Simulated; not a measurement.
# Ir: a line through an energy map, part 2 of 2

How does the energy of Ir (P6_3/mmc, No. 194; 2 atoms in the cell) vary with total spin moment of the cell, held fixed, at volume per atom = 12.23 Å³?

DFT LDA, scalar-relativistic, plane waves, PAW. Earlier steps stand in the parts before.

### 10 Grid point (12.23 Å³, 1.4 μB)

This is Ir in the hcp structure; at room conditions it is fcc.

Input file input.yaml:

```yaml
crystal:
  lattice:
    - [2.5924095241, 0.0, 0.0]
    - [-1.2962047621, 2.2450925049, 0.0]
    - [0.0, 0.0, 4.2032925665]
  atoms:
    - { symbol: Ir, position: [0.6666666667, 0.3333333333, 0.75], spin: 0.7 }
    - { symbol: Ir, position: [0.3333333333, 0.6666666667, 0.25], spin: 0.7 }
basis:
  ecutwfc: 420
kpoints:
  mp_grid: { grid: [21, 21, 12] }
hamiltonian:
  xc: lda
  pseudopotentials: { kind: paw, paw: { folder: soft_1 } }
scf:
  occupations: { method: gaussian, width: 0.15 }
  lower_state_search: "off"
output:
  forces: true
  stress: true
  eigenvalues: true
  populations: true
magnetization:
  spin_polarized: true
  initial_magnetization: 1.4
  spin_locking: { lock_magnetization: hard }
```

Launch:

```console
$ dft run input.yaml --threads 2 --pin off --max-ram 4096MiB --backend cpu --events-out ev --progress --plain --runs-dir out
```

The log of the run (excerpt; [...] marks lines left out):

```text
[...]
SCF converged after 7 iterations
Stability checked in part: among states of this total moment the steps that led to this state did not find it unstable. No probe was made; neither looks for a lower state of another moment (fixed_total_moment; see scf.lower_state_search)
Magnetization: 1.4000 μB (17.7000 up, 16.3000 down)
Absolute magnetization: 1.4002 μB (∫|ρ↑−ρ↓|, with the PAW one-centre terms)
Spin contamination: 0.0004 ħ² per cell (⟨S²⟩ above its minimum at these occupations)
Per-site moments (μB) at R_I (Å): [(0.6456443542940181, 1.0643069821089521), (0.6456443542940183, 1.0643069821089521)]
Free energy (F): -23327.916588 eV
[...]
E sigma→0 (E₀):  -23327.906390 eV
Entropy (-TS):   -0.020394 eV (-10.197 meV/atom)
Fermi energy:    30.537964 (↑ 31.113003, ↓ 29.962925) eV
[...]
--- Forces (eV/Å), atoms counted from 1 ---
  atom   1  Ir     0.00000000    -0.00000000     0.00000000
  atom   2  Ir    -0.00000000    -0.00000000    -0.00000000
[...]
--- Stress (GPa, compression-positive) ---
       76.219681       0.000000       0.000000
        0.000000      76.219681      -0.000000
        0.000000      -0.000000      77.035795
  P = ⅓ Tr σ = 76.4917 GPa (764.917 kbar)
--- Band table (eV; the first three rows and the last of 672) ---
  k-point 0 ↑: bands = ["-63.1011", "-62.9669", "-20.6322", "-19.4861", "-19.4861", "-19.2985", "-19.2985", "-19.2924", "17.6305", "20.5745", "25.5013", "25.5975", "25.5975", "26.4393", "26.4393", "27.4554", "27.4554", "29.4381", "30.7907", "30.7907", "38.9796", "43.7870"]
[...]
--- Löwdin populations: 2 sites ---
  site symbol       q [e]    m [muB]
     0     Ir     16.8027     0.6943
     1     Ir     16.8027     0.6943
  spilling = 0.011606 (of n_electrons = 34.000000)
```

It took 23 s on 2 threads of Arm Neoverse N1, shared host; peak memory 0.49 GiB.

### 11 Grid point (12.23 Å³, 1.6 μB)

input.yaml, as its differences from that of step 10:

```diff
@@ -6,4 +6,4 @@
   atoms:
-    - { symbol: Ir, position: [0.6666666667, 0.3333333333, 0.75], spin: 0.7 }
-    - { symbol: Ir, position: [0.3333333333, 0.6666666667, 0.25], spin: 0.7 }
+    - { symbol: Ir, position: [0.6666666667, 0.3333333333, 0.75], spin: 0.8 }
+    - { symbol: Ir, position: [0.3333333333, 0.6666666667, 0.25], spin: 0.8 }
 basis:
@@ -25,3 +25,3 @@
   spin_polarized: true
-  initial_magnetization: 1.4
+  initial_magnetization: 1.6
   spin_locking: { lock_magnetization: hard }
```

Launch:

```console
$ dft run input.yaml --threads 2 --pin off --max-ram 4096MiB --backend cpu --events-out ev --progress --plain --runs-dir out
```

The log of the run (excerpt; [...] marks lines left out):

```text
Warning: <dir> the record states the generating functional pbe (its physics header spells it `PBE`), which answers neither for hamiltonian.xc's functional nor for the lda family's — results may be inconsistent (PPs are generated against a specific XC)
Warning: output.stress: scf.convergence.dr2_threshold = 1e-7 eV (the SCF's general default) is looser than the 2e-10 eV advised for a printed stress (1e-10 eV for each atom of the cell: 2). What an SCF threshold leaves in a stress goes as its square root, and in the free energy as the [...]
Warning: RAYON_NUM_THREADS=2 ignored (pool sized by the plan → 2); use --threads N
[...]
[... 3 set-up lines as earlier in the session ...]
[...]
Crystal: 2 atoms, lattice volume = 24.464 Å³
Basis set: ecut = 420 eV, 465 PW (Γ)
Bands: 22, of which v1, the nominal top of the filled ones, is band 17 counted from 1 (16 counted from 0)
[... 2 set-up lines as earlier in the session ...]
[...]
Magnetization: 1.6000 μB (17.8000 up, 16.2000 down)
Absolute magnetization: 1.6001 μB (∫|ρ↑−ρ↓|, with the PAW one-centre terms)
Spin contamination: 0.0006 ħ² per cell (⟨S²⟩ above its minimum at these occupations)
Per-site moments (μB) at R_I (Å): [(0.7367050938753875, 1.0643069821089521), (0.7367050938753879, 1.0643069821089521)]
Free energy (F): -23327.790702 eV
[...]
E sigma→0 (E₀):  -23327.780012 eV
Entropy (-TS):   -0.021380 eV (-10.690 meV/atom)
Fermi energy:    30.483634 (↑ 31.166502, ↓ 29.800767) eV
[...]
--- Forces (eV/Å), atoms counted from 1 ---
  atom   1  Ir     0.00000000    -0.00000000     0.00000000
  atom   2  Ir    -0.00000000     0.00000000    -0.00000000
[...]
--- Stress (GPa, compression-positive) ---
       77.858714       0.000000       0.000000
        0.000000      77.858714      -0.000000
        0.000000      -0.000000      79.337808
  P = ⅓ Tr σ = 78.3517 GPa (783.517 kbar)
--- Band table (eV; the first three rows and the last of 672) ---
[... band rows left out ...]
[...]
--- Löwdin populations: 2 sites ---
  site symbol       q [e]    m [muB]
     0     Ir     16.8039     0.7923
     1     Ir     16.8039     0.7923
  spilling = 0.011536 (of n_electrons = 34.000000)
```

Run time: 22 s. Hardware: 2 threads of Arm Neoverse N1, shared host; peak memory 0.49 GiB.

### 12 What came out

The summary covers parts 1 to 2.

```
total spin moment of the cell, held fixed (μB)  step  energy (meV/atom)  pressure (GPa)  absolute magnetic moment (μB per cell)
                                           0.0     3                  0            70.5                                    0.00
                                           0.2     4                4.5            70.7                                    0.20
                                           0.4     5                 17            71.1                                    0.40
                                           0.6     6                 37            71.7                                    0.60
                                           0.8     7                 66            72.6                                    0.80
                                           1.0     8                102            73.6                                    1.00
                                           1.2     9                146            74.9                                    1.20
                                           1.4    10                199            76.5                                    1.40
                                           1.6    11                262            78.4                                    1.60
```

Energies count from the lowest point of the line.

**Reading.** The highest point computed, at 1.6 μB, lies 262 meV/atom above the lowest. This is one cut through a surface in two coordinates; the map's lowest point lies off it. Spin-orbit coupling is left out for Ir.
